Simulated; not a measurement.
# Ti (102): what the settings of a slab run do

Aim: change the settings of a slab run of Ti (102), some on purpose to poor values, and see what happens to convergence, surface energy and work function.

Computed with an electronic-structure code (DFT PBEsol, scalar-relativistic, plane waves, PAW, unless a step's input says otherwise).

2 further runs of the same task are left out: 1 that didn't finish, 1 set aside as unsound or not needed. Runs told in other sessions of the task aren't counted.

## 1. The structure to begin with

Symmetry: P2/m, No. 10, monoclinic system. The conventional cell has a = 6.805 Å, b = 2.900 Å, c = 25.732 Å, α = 90.00°, β = 90.00°, γ = 90.00°. Ti (site symmetry m) has 7 Ti at 2.84 to 2.90 Å in its first shell of neighbours. Around Ti (site symmetry m) lie 8 Ti at 2.84 to 2.90 Å. Ti (site symmetry m) has 11 Ti at 2.84 to 2.90 Å in its first shell of neighbours. Ti (site symmetry m) is surrounded by 12 Ti at 2.84 to 2.90 Å.

As a file:

```cif
data_structure
_symmetry_space_group_name_H-M 'P2/m'
_symmetry_Int_Tables_number 10
_cell_length_a 6.8055
_cell_length_b 2.9004
_cell_length_c 25.7318
_cell_angle_alpha 90.000
_cell_angle_beta 90.000
_cell_angle_gamma 90.000
_cell_volume 507.92
loop_
_atom_site_label
_atom_site_type_symbol
_atom_site_symmetry_multiplicity
_atom_site_Wyckoff_symbol
_atom_site_fract_x
_atom_site_fract_y
_atom_site_fract_z
_atom_site_occupancy
Ti1 Ti 2 n 0.88722 0.50000 0.29147 1
Ti2 Ti 2 n 0.47804 0.50000 0.31342 1
Ti3 Ti 2 m 0.15968 0.00000 0.35732 1
Ti4 Ti 2 m 0.75050 0.00000 0.37927 1
Ti5 Ti 2 n 0.43213 0.50000 0.42317 1
Ti6 Ti 2 n 0.02295 0.50000 0.44512 1
Ti7 Ti 2 m 0.70459 0.00000 0.48902 1
```

It is a (102) slab, 10.7 Å thick as cut, with 15 Å of vacuum; its outer planes are Ti (top) and Ti (bottom), with the atoms at the bulk's places. The base run, made before with the input below, converged in 9 cycles: energy -34628.8655 eV, largest force 0.842 eV/Å, work function 3.76 eV.

Contents of input.yaml:

```yaml
crystal:
  lattice:
    - [2.9004352002, 0.0, 0.0]
    - [0.0, 6.8054953042, 0.0]
    - [0.0, 0.0, 25.7318055608]
  atoms:
    - { symbol: Ti, position: [0.5, 0.9770475762, 0.2914680815] }
    - { symbol: Ti, position: [0.5, 0.5678666067, 0.3134188098] }
    - { symbol: Ti, position: [0.0, 0.2495046676, 0.3573202663] }
    - { symbol: Ti, position: [0.0, 0.8403236981, 0.3792709945] }
    - { symbol: Ti, position: [0.5, 0.521961759, 0.4231724511] }
    - { symbol: Ti, position: [0.5, 0.1127807895, 0.4451231793] }
    - { symbol: Ti, position: [0.0, 0.7944188504, 0.4890246359] }
    - { symbol: Ti, position: [0.0, 0.3852378809, 0.5109753641] }
    - { symbol: Ti, position: [0.5, 0.0668759419, 0.5548768207] }
    - { symbol: Ti, position: [0.5, 0.6576949723, 0.5768275489] }
    - { symbol: Ti, position: [0.0, 0.3393330333, 0.6207290055] }
    - { symbol: Ti, position: [0.0, 0.9301520638, 0.6426797337] }
    - { symbol: Ti, position: [0.5, 0.6117901247, 0.6865811902] }
    - { symbol: Ti, position: [0.5, 0.2026091552, 0.7085319185] }
basis:
  ecutwfc: 420
kpoints:
  mp_grid: { grid: [12, 5, 1] }
hamiltonian:
  xc: pbesol
scf:
  occupations: { method: gaussian, width: 0.1 }
output:
  forces: true
  stress: true
  eigenvalues: true
efield:
  axis: 3
  dipole_correction: true
  ramp_width: 0.04
```

## 2. Setting: occupations methfessel-paxton 0.2 eV

A dipole layer in the vacuum cancels the field that periodic copies would set up if the slab's two faces differ.

Edit input.yaml of step 1 so:

```diff
@@ -27,3 +27,3 @@
 scf:
-  occupations: { method: gaussian, width: 0.1 }
+  occupations: { method: methfessel_paxton, width: 0.2 }
 output:
```

Command:

```bash
$ dft run input.yaml --threads 2 --pin off --max-ram 5120MiB --backend cpu --events-out ev --progress --plain --runs-dir out
```

Output, cut to the lines that bear on the results:

```text
[...]
SCF converged after 9 iterations
Stability not checked: this state was not tested for a lower state beside it, because cold or Methfessel-Paxton smearing, or corrected tetrahedra, fill the levels in a way that the test cannot read (fill_not_monotonic; see scf.lower_state_search)
Free energy (F): -34628.875488 eV
[...]
E sigma→0 (E₀):  -34628.869382 eV
Entropy (-TS):   -0.024426 eV (-1.745 meV/atom)
Fermi energy:    4.461134 eV
Dipole field:    D = -0.000011 V/Å  (p = -0.000032 e·Å, saw-weighted, corrected)
Work function:   Φ+ = 3.7511 eV   Φ− = 3.7508 eV
Levels:          The Fermi level and band energies are counted from a zero that moves with the ramp; work functions are not
[...]
--- Forces (eV/Å), atoms counted from 1 ---
  atom   1  Ti     0.00000000     0.29742578     0.79784118
  atom   2  Ti     0.00000000     0.06240754     0.26331745
  atom   3  Ti     0.00000000    -0.22489896    -0.30434132
  atom   4  Ti     0.00000000    -0.10199815    -0.70101168
  atom   5  Ti     0.00000000    -0.00805921    -0.04296988
  atom   6  Ti     0.00000000    -0.03343755     0.04384134
  atom   7  Ti     0.00000000    -0.00624991    -0.13136104
  atom   8  Ti     0.00000000     0.00624651     0.13138949
[...]
--- Stress (GPa, compression-positive) ---
       -2.183822       0.000000       0.000000
        0.000000      -2.903836      -0.434117
        0.000000      -0.434117      -1.381034
  P = ⅓ Tr σ = -2.1562 GPa (-21.562 kbar)
--- Band table (eV; the first three rows and the last of 21) ---
[...]
```

It took 68 s on 2 threads of Arm Neoverse V2, shared host; peak memory 1.3 GiB.

Read from this run: work function 3.75 eV.

## 3. Setting: k mesh 2×2×1

Edit input.yaml of step 2 so:

```diff
@@ -23,3 +23,3 @@
 kpoints:
-  mp_grid: { grid: [12, 5, 1] }
+  mp_grid: { grid: [2, 2, 1] }
 hamiltonian:
@@ -27,3 +27,3 @@
 scf:
-  occupations: { method: methfessel_paxton, width: 0.2 }
+  occupations: { method: gaussian, width: 0.1 }
 output:
```

Command:

```bash
$ dft run input.yaml --threads 2 --pin off --max-ram 5120MiB --backend cpu --events-out ev --progress --plain --runs-dir out
```

Output, cut to the lines that bear on the results:

```text
Warning: RAYON_NUM_THREADS=2 ignored (pool sized by the plan → 2); use --threads N
[...]
Pseudopotentials: kind: paw
Pseudopotential: Ti, paw, valence charge 12, recommended cutoff 420 eV (normal), Ti.paw
Functional definition: PBEsol
[...]
Crystal: 14 atoms, lattice volume = 507.917 Å³
Basis set: ecut = 420 eV, 9903 PW (Γ), exchange–correlation on 40×96×360 points (8 copies of the dense FFT grid, shifted against one another)
Bands: 101, of which v1, the nominal top of the filled ones, is band 84 counted from 1 (83 counted from 0)
Symmetry: 2 space group operations
k-points: 4
[...]
SCF iter   1: F=—  HF=-34631.857917 eV  |F-HF|=—  |Δ(HF+E_count)|=         —  Δρ=1.18e-2  dr2=2.43e0  ethr=1.77e-3  p=0.000 e·Å  D=8.23e-13 V/Å  ΔV_dip=-0.00 eV  dr2_dipole=3.43e-9  V_vac-E_F(+/−)=3.54/3.54 eV  ⟨swp⟩=12.5  Hψ=2201  notcnv=0
[...]
Entropy (-TS):   -0.102440 eV (-7.317 meV/atom)
Fermi energy:    4.541739 eV
Dipole field:    D = 0.000010 V/Å  (p = 0.000029 e·Å, saw-weighted, corrected)
Work function:   Φ+ = 3.7731 eV   Φ− = 3.7734 eV
Levels:          The Fermi level and band energies are counted from a zero that moves with the ramp; work functions are not
[...]
--- Forces (eV/Å), atoms counted from 1 ---
  atom   1  Ti     0.00000000     0.48755979     0.44704168
  atom   2  Ti     0.00000000    -0.32361363     0.15412365
  atom   3  Ti     0.00000000     0.16235720    -0.60216870
  atom   4  Ti     0.00000000    -0.24293434    -0.79433710
  atom   5  Ti     0.00000000     0.24850839     0.31579649
  atom   6  Ti     0.00000000    -0.07409697    -0.05078512
  atom   7  Ti     0.00000000    -0.03560486    -0.04300127
  atom   8  Ti     0.00000000     0.03560336     0.04301188
[...]
--- Stress (GPa, compression-positive) ---
      -12.414522       0.000000       0.000000
        0.000000      -1.081830      -0.807695
        0.000000      -0.807696       0.631028
  P = ⅓ Tr σ = -4.2884 GPa (-42.884 kbar)
--- Band table (eV) ---
[...]
```

Run time: 6.7 s. Hardware: 2 threads of Arm Neoverse V2, shared host; peak memory 0.94 GiB.

Read from this run: work function 3.77 eV.

## 4. Changed: field of 0.6 V/Å along c

Edit input.yaml of step 3 so:

```diff
@@ -23,3 +23,3 @@
 kpoints:
-  mp_grid: { grid: [2, 2, 1] }
+  mp_grid: { grid: [12, 5, 1] }
 hamiltonian:
@@ -28,2 +28,3 @@
   occupations: { method: gaussian, width: 0.1 }
+  max_iter: 83
 output:
@@ -36 +37,2 @@
   ramp_width: 0.04
+  amplitude: 0.6
```

Command:

```bash
$ dft run input.yaml --threads 2 --pin off --max-ram 5120MiB --backend cpu --events-out ev --progress --plain --runs-dir out
```

Output, cut to the lines that bear on the results:

```text
[...]
SCF converged after 18 iterations
Free energy (F): -34629.217748 eV
[...]
E sigma→0 (E₀):  -34629.156413 eV
Entropy (-TS):   -0.122671 eV (-8.762 meV/atom)
Fermi energy:    4.412792 eV
Dipole field:    D = 0.346197 V/Å  (p = 0.971751 e·Å, saw-weighted, corrected)
Work function:   not extracted (applied field tilts the vacuum); planar V_es + V_field profile in the machine report
Levels:          The Fermi level and band energies are counted from a zero that moves with the ramp; work functions are not
Vacuum region:   at the solve's end the planar-averaged density reaches 1.18e-5 e/Å³ inside the ramp window [0.9411, 0.0589] (bound 1e-5 e/Å³), and -1.85e-6 e/Å³ on another of its planes
[...]
--- Forces (eV/Å), atoms counted from 1 ---
  atom   1  Ti     0.00000000     0.28134089     0.79310665
  atom   2  Ti     0.00000000     0.08060399     0.24626326
  atom   3  Ti     0.00000000    -0.23037756    -0.31464288
  atom   4  Ti     0.00000000    -0.09630385    -0.70856701
  atom   5  Ti     0.00000000    -0.00458131    -0.03528236
  atom   6  Ti     0.00000000    -0.03485446     0.04990982
  atom   7  Ti     0.00000000    -0.00556639    -0.12213382
  atom   8  Ti     0.00000000     0.00777209     0.12097303
[...]
--- Stress (GPa, compression-positive) ---
       -2.084741       0.000000       0.000000
        0.000000      -2.797601      -0.442227
        0.000000      -0.442227      -1.286296
  P = ⅓ Tr σ = -2.0562 GPa (-20.562 kbar)
--- Band table (eV; the first three rows and the last of 21) ---
[...]
```

It took 2.9 min on 2 threads of Arm Neoverse V2, shared host; peak memory 1.3 GiB.

## 5. Try: mixing β = 0.9

Edit input.yaml of step 4 so:

```diff
@@ -28,3 +28,4 @@
   occupations: { method: gaussian, width: 0.1 }
-  max_iter: 83
+  mixing: { beta: 0.9 }
+  max_iter: 85
 output:
@@ -37,2 +38 @@
   ramp_width: 0.04
-  amplitude: 0.6
```

Command:

```bash
$ dft run input.yaml --threads 2 --pin off --max-ram 5120MiB --backend cpu --events-out ev --progress --plain --runs-dir out
```

Output, cut to the lines that bear on the results:

```text
[...]
SCF converged after 9 iterations
Free energy (F): -34628.926957 eV
[...]
E sigma→0 (E₀):  -34628.865547 eV
Entropy (-TS):   -0.122820 eV (-8.773 meV/atom)
Fermi energy:    4.454123 eV
Dipole field:    D = -0.000010 V/Å  (p = -0.000027 e·Å, saw-weighted, corrected)
Work function:   Φ+ = 3.7634 eV   Φ− = 3.7631 eV
Levels:          The Fermi level and band energies are counted from a zero that moves with the ramp; work functions are not
[...]
--- Forces (eV/Å), atoms counted from 1 ---
  atom   1  Ti     0.00000000     0.28959770     0.79021876
  atom   2  Ti     0.00000000     0.07389989     0.26094137
  atom   3  Ti     0.00000000    -0.22533329    -0.30218016
  atom   4  Ti     0.00000000    -0.10727909    -0.70995896
  atom   5  Ti     0.00000000    -0.00627081    -0.03322453
  atom   6  Ti     0.00000000    -0.02704910     0.04401464
  atom   7  Ti     0.00000000    -0.00740582    -0.12294536
  atom   8  Ti     0.00000000     0.00740660     0.12297555
[...]
--- Stress (GPa, compression-positive) ---
       -2.179694       0.000000       0.000000
        0.000000      -2.889919      -0.438803
        0.000000      -0.438803      -1.349313
  P = ⅓ Tr σ = -2.1396 GPa (-21.396 kbar)
--- Band table (eV; the first three rows and the last of 21) ---
[...]
```

It took 65 s on 2 threads of Arm Neoverse V2, shared host; peak memory 1.3 GiB.

Read from this run: work function 3.76 eV.

## 6. Try: no dipole correction, vacuum of 8 Å

Contents of input.yaml:

```yaml
crystal:
  lattice:
    - [2.9004352002, 0.0, 0.0]
    - [0.0, 6.8054953042, 0.0]
    - [0.0, 0.0, 18.7318055608]
  atoms:
    - { symbol: Ti, position: [0.5, 0.9770475762, 0.2135405467] }
    - { symbol: Ti, position: [0.5, 0.5678666067, 0.2436941734] }
    - { symbol: Ti, position: [0.0, 0.2495046676, 0.3040014267] }
    - { symbol: Ti, position: [0.0, 0.8403236981, 0.3341550533] }
    - { symbol: Ti, position: [0.5, 0.521961759, 0.3944623067] }
    - { symbol: Ti, position: [0.5, 0.1127807895, 0.4246159333] }
    - { symbol: Ti, position: [0.0, 0.7944188504, 0.4849231867] }
    - { symbol: Ti, position: [0.0, 0.3852378809, 0.5150768133] }
    - { symbol: Ti, position: [0.5, 0.0668759419, 0.5753840667] }
    - { symbol: Ti, position: [0.5, 0.6576949723, 0.6055376933] }
    - { symbol: Ti, position: [0.0, 0.3393330333, 0.6658449467] }
    - { symbol: Ti, position: [0.0, 0.9301520638, 0.6959985733] }
    - { symbol: Ti, position: [0.5, 0.6117901247, 0.7563058266] }
    - { symbol: Ti, position: [0.5, 0.2026091552, 0.7864594533] }
basis:
  ecutwfc: 420
kpoints:
  mp_grid: { grid: [12, 5, 1] }
hamiltonian:
  xc: pbesol
scf:
  occupations: { method: gaussian, width: 0.1 }
output:
  forces: true
  stress: true
  eigenvalues: true
```

Command:

```bash
$ dft run input.yaml --threads 2 --pin off --max-ram 5120MiB --backend cpu --events-out ev --progress --plain --runs-dir out
```

Output, cut to the lines that bear on the results:

```text
Warning: RAYON_NUM_THREADS=2 ignored (pool sized by the plan → 2); use --threads N
[...]
Pseudopotentials: kind: paw
Pseudopotential: Ti, paw, valence charge 12, recommended cutoff 420 eV (normal), Ti.paw
Functional definition: PBEsol
[...]
Crystal: 14 atoms, lattice volume = 369.745 Å³
Basis set: ecut = 420 eV, 7229 PW (Γ), exchange–correlation on 40×96×256 points (8 copies of the dense FFT grid, shifted against one another)
Bands: 101, of which v1, the nominal top of the filled ones, is band 84 counted from 1 (83 counted from 0)
Symmetry: 4 space group operations
Space group: P2/m (ITA 10), of the structure as read, at distance tolerance 7.2e-5 Å
k-points: 21 of 60
[...]
SCF iter   1: F=—  HF=-34628.961398 eV  |F-HF|=—  |Δ(HF+E_count)|=         —  Δρ=7.07e-3  dr2=2.12e-1  ethr=1.77e-3  ⟨swp⟩=9.6  Hψ=10029  notcnv=0
[...]
SCF iter   9: F=-34628.927526 eV  HF=-34628.927526 eV  |F-HF|=8.79e-9  |Δ(HF+E_count)|=   8.37e-8  Δρ=3.32e-6  dr2=6.65e-8  ethr=5.95e-11  ⟨swp⟩=15.4  Hψ=8985  notcnv=0
[...]
SCF converged after 9 iterations
Free energy (F): -34628.927526 eV
[...]
E sigma→0 (E₀):  -34628.865850 eV
Entropy (-TS):   -0.123353 eV (-8.811 meV/atom)
Fermi energy:    7.524510 eV
[...]
--- Forces (eV/Å), atoms counted from 1 ---
  atom   1  Ti     0.00000000     0.29270797     0.79004832
  atom   2  Ti     0.00000000     0.06994434     0.26308565
  atom   3  Ti     0.00000000    -0.22268500    -0.30324715
  atom   4  Ti     0.00000000    -0.10843287    -0.71157065
  atom   5  Ti     0.00000000    -0.00586878    -0.03477535
  atom   6  Ti     0.00000000    -0.03012196     0.04617925
  atom   7  Ti     0.00000000    -0.00549747    -0.12224109
  atom   8  Ti     0.00000000     0.00549747     0.12224109
[...]
--- Stress (GPa, compression-positive) ---
       -2.986559       0.000000       0.000000
        0.000000      -3.967379      -0.611617
        0.000000      -0.611617      -1.867103
  P = ⅓ Tr σ = -2.9403 GPa (-29.403 kbar)
--- Band table (eV; the first three rows and the last of 21) ---
[...]
```

Run time: 26 s. Hardware: 2 threads of Arm Neoverse V2, shared host; peak memory 1.1 GiB.

## 7. Setting: vacuum of 22 Å

Contents of input.yaml:

```yaml
crystal:
  lattice:
    - [2.9004352002, 0.0, 0.0]
    - [0.0, 6.8054953042, 0.0]
    - [0.0, 0.0, 32.7318055608]
  atoms:
    - { symbol: Ti, position: [0.5, 0.9770475762, 0.3360645651] }
    - { symbol: Ti, position: [0.5, 0.5678666067, 0.3533209266] }
    - { symbol: Ti, position: [0.0, 0.2495046676, 0.3878336498] }
    - { symbol: Ti, position: [0.0, 0.8403236981, 0.4050900114] }
    - { symbol: Ti, position: [0.5, 0.521961759, 0.4396027345] }
    - { symbol: Ti, position: [0.5, 0.1127807895, 0.4568590961] }
    - { symbol: Ti, position: [0.0, 0.7944188504, 0.4913718192] }
    - { symbol: Ti, position: [0.0, 0.3852378809, 0.5086281808] }
    - { symbol: Ti, position: [0.5, 0.0668759419, 0.5431409039] }
    - { symbol: Ti, position: [0.5, 0.6576949723, 0.5603972655] }
    - { symbol: Ti, position: [0.0, 0.3393330333, 0.5949099886] }
    - { symbol: Ti, position: [0.0, 0.9301520638, 0.6121663502] }
    - { symbol: Ti, position: [0.5, 0.6117901247, 0.6466790734] }
    - { symbol: Ti, position: [0.5, 0.2026091552, 0.6639354349] }
basis:
  ecutwfc: 420
kpoints:
  mp_grid: { grid: [12, 5, 1] }
hamiltonian:
  xc: pbesol
scf:
  occupations: { method: gaussian, width: 0.1 }
output:
  forces: true
  stress: true
  eigenvalues: true
  write_density: true
  write_potential: true
  elf: true
  volumetric_format: npy
efield:
  axis: 3
  dipole_correction: true
  ramp_width: 0.04
```

Command:

```bash
$ dft run input.yaml --threads 2 --pin off --max-ram 5120MiB --backend cpu --events-out ev --progress --plain --runs-dir out
```

Output, cut to the lines that bear on the results:

```text
[...]
WARN: The output density's exchange-correlation potential varies sharply where the density is thin. Do not read a vacuum level from v_tot or v_xc, or from such a field of the output density. On a cell that repeats whose density bears no net charge and no dipole along the vacuum's axis use [...]
SCF converged after 9 iterations
Free energy (F): -34628.926959 eV
[...]
E sigma→0 (E₀):  -34628.865549 eV
Entropy (-TS):   -0.122819 eV (-8.773 meV/atom)
Fermi energy:    2.696864 eV
Dipole field:    D = -0.000008 V/Å  (p = -0.000030 e·Å, saw-weighted, corrected)
Work function:   Φ+ = 3.7633 eV   Φ− = 3.7630 eV
Levels:          The Fermi level and band energies are counted from a zero that moves with the ramp; work functions are not
[...]
--- Forces (eV/Å), atoms counted from 1 ---
  atom   1  Ti     0.00000000     0.28959411     0.79021820
  atom   2  Ti     0.00000000     0.07390861     0.26095465
  atom   3  Ti    -0.00000000    -0.22533168    -0.30217287
  atom   4  Ti     0.00000000    -0.10728640    -0.70995541
  atom   5  Ti    -0.00000000    -0.00626587    -0.03320394
  atom   6  Ti     0.00000000    -0.02703817     0.04400476
  atom   7  Ti    -0.00000000    -0.00742714    -0.12293666
  atom   8  Ti     0.00000000     0.00743259     0.12294153
[...]
--- Stress (GPa, compression-positive) ---
       -1.713571      -0.000000      -0.000000
       -0.000000      -2.271885      -0.344962
       -0.000000      -0.344962      -1.060836
  P = ⅓ Tr σ = -1.6821 GPa (-16.821 kbar)
--- Band table (eV; the first three rows and the last of 21) ---
[...]
```

Run time: 2 min. Hardware: 2 threads of Arm Neoverse V2, shared host; peak memory 1.6 GiB.

Read from this run: work function 3.76 eV.

(Part 1 of 2 ends here.)
